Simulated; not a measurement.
**Li: response to strain**

Li is deformed so: equal xy, yz and zx engineering shear strains of -2 %. What stress and forces result, by LAPW, PAW and all-electron datasets made for the crystal?

Program: an electronic-structure code. Level of theory: DFT PBEsol, scalar-relativistic. These are calculated values, not measurements.

### Step 1. The starting structure

The structure is cubic, space group Fm-3m (No. 225). Conventional cell: a = 4.404 Å, b = 4.404 Å, c = 4.404 Å, α = 90.00°, β = 90.00°, γ = 90.00°. Li (site symmetry m-3m) is surrounded by 12 Li at 3.11 Å.

Coordinates:

```
CELL_PARAMETERS angstrom
0.00000 2.20200 2.20200
2.20200 0.00000 2.20200
2.20200 2.20200 0.00000
ATOMIC_POSITIONS crystal
Li 0.00000 0.00000 0.00000
```

### Step 2. The deformed structure

Space group Fm-3m before, R-3m after.

### Step 3. Full-potential LAPW

input.yaml reads:

```yaml
crystal:
  lattice:
    - [-0.04404, 2.17998, 2.17998]
    - [2.17998, -0.04404, 2.17998]
    - [2.17998, 2.17998, -0.04404]
  atoms:
    - { symbol: Li, position: [0.0, 0.0, 0.0] }
kpoints:
  mp_grid: { grid: [13, 13, 13] }
  band_path:
    path:
      - [0.0, 0.0, 0.0]
      - [0.5, 0.5, 0.5]
      - [0.2551801333, 0.5, 0.7448198667]
      - [-0.2551801333, 0.2551801333, 0.5]
      - [0.0, 0.0, 0.5]
      - [0.0, 0.0, 0.0]
      - [-0.3775900666, 0.0, 0.3775900666]
      - [0.0, 0.3775900666, 0.6224099334]
      - [0.0, 0.5, 0.5]
    npoints: 5
scf:
  occupations: { method: fermi_dirac, width: 0.08 }
hamiltonian:
  xc: pbesol
  pseudopotentials: { kind: all_electron, lapw: { basis_error: 0.00025 } }
output:
  forces: true
  stress: true
  eigenvalues: true
```

On the command line:

```sh
> dft run input.yaml --threads 1 --pin off --max-ram 3072MiB --backend cpu --events-out ev --progress --plain --runs-dir out
```

What it wrote, shortened:

```text
LAPW: plane waves up to 4.717 Å⁻¹, error target 2.5e-4 eV per atom; small_component_spin mean_spin; Li in spheres of 1.542 Å, 3 of its electrons in bands, Dirac shells []
[...]
Pseudopotentials: kind: all_electron
Pseudopotential: Li, LAPW, valence charge 3, Koelling and Harmon's equation, gaussian nucleus
Functional definition: PBEsol
[...]
Crystal: 1 atoms, lattice volume = 21.348 Å³
Basis set: ecut = 84.77719063174581 eV, 33 PW (Γ), exchange–correlation at level 2
Bands: 6, of which v1, the nominal top of the filled ones, is band 2 counted from 1 (1 counted from 0)
Symmetry: 12 space group operations
Space group: R-3m (ITA 166), of the structure as read, at distance tolerance 2.8e-5 Å
k-points: 231 of 2197
[...]
SCF iter   1: F=—  HF=-203.002101 eV  |F-HF|=—  |Δ(HF+E_count)|=         —  Δρ=1.61e-3  dr2=6.03e-4  ethr=2.02e-5  ⟨swp⟩=4.1  Hψ=11980  notcnv=0
[...]
SCF iter   4: F=-203.000998 eV  HF=-203.000998 eV  |F-HF|=8.09e-10  |Δ(HF+E_count)|=   1.21e-7  Δρ=6.11e-7  dr2=5.98e-11  ethr=9.20e-9  ⟨swp⟩=2.0  Hψ=3862  notcnv=0
[...]
NSCF: frozen V_eff on 41 k-points
SCF converged after 4 iterations
Free energy (F): -203.000998 eV
[...]
E sigma→0 (E₀):  -202.994887 eV
Entropy (-TS):   -0.012223 eV (-12.223 meV/atom)
Fermi energy:    0.768039 eV
[...]
--- Forces (eV/Å), atoms counted from 1 ---
  atom   1  Li     0.00000000     0.00000000     0.00000000
[...]
--- Stress (GPa, compression-positive) ---
       -0.674852       0.136148       0.136148
        0.136148      -0.674852       0.136148
        0.136148       0.136148      -0.674852
  P = ⅓ Tr σ = -0.6749 GPa (-6.749 kbar)
--- Band table (eV; the first three rows and the last of 231) ---
  k-point 0: bands = ["-45.2959", "-2.7432", "14.4438", "14.4438", "15.0151", "18.0779"]
[...]
```

It took 1.9 s on 1 thread of Intel Xeon 6975P-C (Granite Rapids), shared host; peak memory 0.23 GiB.

Read from it: pressure -0.67 GPa; no gap.

### Step 4. PAW with frozen cores

input.yaml reads:

```yaml
crystal:
  lattice:
    - [-0.04404, 2.17998, 2.17998]
    - [2.17998, -0.04404, 2.17998]
    - [2.17998, 2.17998, -0.04404]
  atoms:
    - { symbol: Li, position: [0.0, 0.0, 0.0] }
kpoints:
  mp_grid: { grid: [13, 13, 13] }
scf:
  occupations: { method: fermi_dirac, width: 0.08 }
hamiltonian:
  xc: pbesol
  pseudopotentials: { kind: paw }
output:
  forces: true
  stress: true
  eigenvalues: true
  efg: { contact_densities: true }
```

On the command line:

```sh
> dft run input.yaml --threads 1 --pin off --max-ram 3072MiB --backend cpu --events-out ev --progress --plain --runs-dir out
```

What it wrote, shortened:

```text
[...]
Pseudopotentials: kind: paw
Pseudopotential: Li, paw, valence charge 3, recommended cutoff 420 eV (normal)
[... 1 set-up line as earlier in the session ...]
[...]
Crystal: 1 atoms, lattice volume = 21.348 Å³
Basis set: ecut = 420 eV, 411 PW (Γ), exchange–correlation on 48×48×48 points (8 copies of the dense FFT grid, shifted against one another)
Bands: 6, of which v1, the nominal top of the filled ones, is band 2 counted from 1 (1 counted from 0)
[... 2 set-up lines as earlier in the session ...]
k-points: 231 of 2197
[...]
SCF iter   1: F=—  HF=-203.000033 eV  |F-HF|=—  |Δ(HF+E_count)|=         —  Δρ=1.41e-3  dr2=1.40e-4  ethr=1.77e-3  ⟨swp⟩=4.1  Hψ=10613  notcnv=0
[...]
SCF iter   6: F=-202.999467 eV  HF=-202.999467 eV  |F-HF|=0.00e0  |Δ(HF+E_count)|=  1.99e-13  Δρ=1.88e-9  dr2=3.80e-16  ethr=1.00e-12  ⟨swp⟩=1.1  Hψ=3528  notcnv=0
[...]
SCF converged after 6 iterations
Free energy (F): -202.999467 eV
[...]
E sigma→0 (E₀):  -202.993355 eV
Entropy (-TS):   -0.012223 eV (-12.223 meV/atom)
Fermi energy:    0.876848 eV
[...]
--- Forces (eV/Å), atoms counted from 1 ---
  atom   1  Li    -0.00000000     0.00000000     0.00000000
[...]
--- Stress (GPa, compression-positive) ---
       -0.674254       0.136285       0.136285
        0.136285      -0.674254       0.136285
        0.136285       0.136285      -0.674254
  P = ⅓ Tr σ = -0.6743 GPa (-6.743 kbar)
--- PAW observables at the nuclei: V_zz in 10²¹ V/m², potentials from the cell's mean, atoms counted from 1 ---
  atom   1  Li V_zz =    +0.012767   η = 0.0000   by run symmetry: allowed
            electrostatic potential = -160.632450 V   contact ρ = 93.246857 e/Å³
--- Band table (eV; the first three rows and the last of 231) ---
  k-point 0: bands = ["-45.1681", "-2.6356", "14.5504", "14.5504", "15.1216", "18.1739"]
[...]
```

Run time: 1.1 s. Hardware: 1 thread of Intel Xeon 6975P-C (Granite Rapids), shared host; peak memory 0.34 GiB.

Read from it: pressure -0.67 GPa; no gap.

### Step 5. Datasets made for this crystal

input.yaml: that of step 4 with these lines changed.

```diff
@@ -13,3 +13,3 @@
   xc: pbesol
-  pseudopotentials: { kind: paw }
+  pseudopotentials: { kind: all_electron, datasets: crystal }
 output:
```

On the command line:

```sh
> dft run input.yaml --threads 1 --pin off --max-ram 3072MiB --backend cpu --events-out ev --progress --plain --runs-dir out
```

What it wrote, shortened:

```text
[...]
[... 1 set-up line as earlier in the session ...]
Pseudopotential: Li, paw, valence charge 1, recommended cutoff 100 eV (normal), Koelling and Harmon's equation, gaussian nucleus
[... 1 set-up line as earlier in the session ...]
[...]
Crystal: 1 atoms, lattice volume = 21.348 Å³
Basis set: ecut = 100 eV, 59 PW (Γ), exchange–correlation on 24×24×24 points (8 copies of the dense FFT grid, shifted against one another)
Bands: 5, of which v1, the nominal top of the filled ones, is band 1 counted from 1 (0 counted from 0)
[... 2 set-up lines as earlier in the session ...]
k-points: 231 of 2197
[...]
SCF iter   1: F=—  HF=-202.982301 eV  |F-HF|=—  |Δ(HF+E_count)|=         —  Δρ=2.77e-3  dr2=2.10e-3  ethr=2.06e-4  ⟨swp⟩=3.0  Hψ=7442  notcnv=0
[...]
Past the cutoffs: a stress includes 0.0001 GPa for waves and charges beyond them, in addition to the slope of what the spheres take
In the spheres:  the bands' charges fall short by 2.5e-6 e at most (sound up to 1e-3)
Fermi energy:    0.768030 eV
[...]
  The terms above E_closure are by the made datasets' own strengths, without shells solved beside the bands.
--- Forces (eV/Å), atoms counted from 1 ---
  atom   1  Li     0.00000000    -0.00000000     0.00000000
[...]
--- Stress (GPa, compression-positive) ---
       -0.675579       0.136185       0.136185
        0.136185      -0.675579       0.136185
        0.136185       0.136185      -0.675579
  P = ⅓ Tr σ = -0.6756 GPa (-6.756 kbar)
--- PAW observables at the nuclei: V_zz in 10²¹ V/m², potentials from the cell's mean, atoms counted from 1 ---
  atom   1  Li V_zz =    +0.012016   η = 0.0000   by run symmetry: allowed
            electrostatic potential = -160.408591 V   contact ρ = 93.252440 e/Å³
--- Band table (eV; the first three rows and the last of 231) ---
  k-point 0: bands = ["-2.7432", "14.4436", "14.4436"]
[...]
```

Wall time 1.3 s (1 thread of Intel Xeon 6975P-C (Granite Rapids), shared host); peak memory 0.28 GiB.

In short: pressure -0.68 GPa; no gap.

### Step 6. Side by side

Stress (GPa, compression positive):

| method | xx | yy | zz | yz | xz | xy |
| --- | --- | --- | --- | --- | --- | --- |
| LAPW | -0.67 | -0.67 | -0.67 | 0.14 | 0.14 | 0.14 |
| PAW | -0.67 | -0.67 | -0.67 | 0.14 | 0.14 | 0.14 |
| crystal datasets | -0.68 | -0.68 | -0.68 | 0.14 | 0.14 | 0.14 |

| method | pressure (GPa) | Vzz Li (10²¹ V/m²) | SCF cycles, all passes |
| --- | --- | --- | --- |
| LAPW | -0.67 | – | 4 |
| PAW | -0.67 | 0.01 | 6 |
| crystal datasets | -0.68 | 0.01 | 5 |

### Step 7. Outcome

| quantity | value |
| --- | --- |
| pressure | LAPW -0.67, PAW -0.67, crystal datasets -0.68 GPa |
| largest shear or deviatoric stress (LAPW) | 0.14 GPa |

In words: The largest part of the stress beyond the pressure is 0.14 GPa in size. No run of the undeformed cell stands beside it, so the pressure holds what the given cell had before the change. PAW: stress within 0.01 GPa of LAPW. Crystal datasets: stress within 0.01 GPa of LAPW.
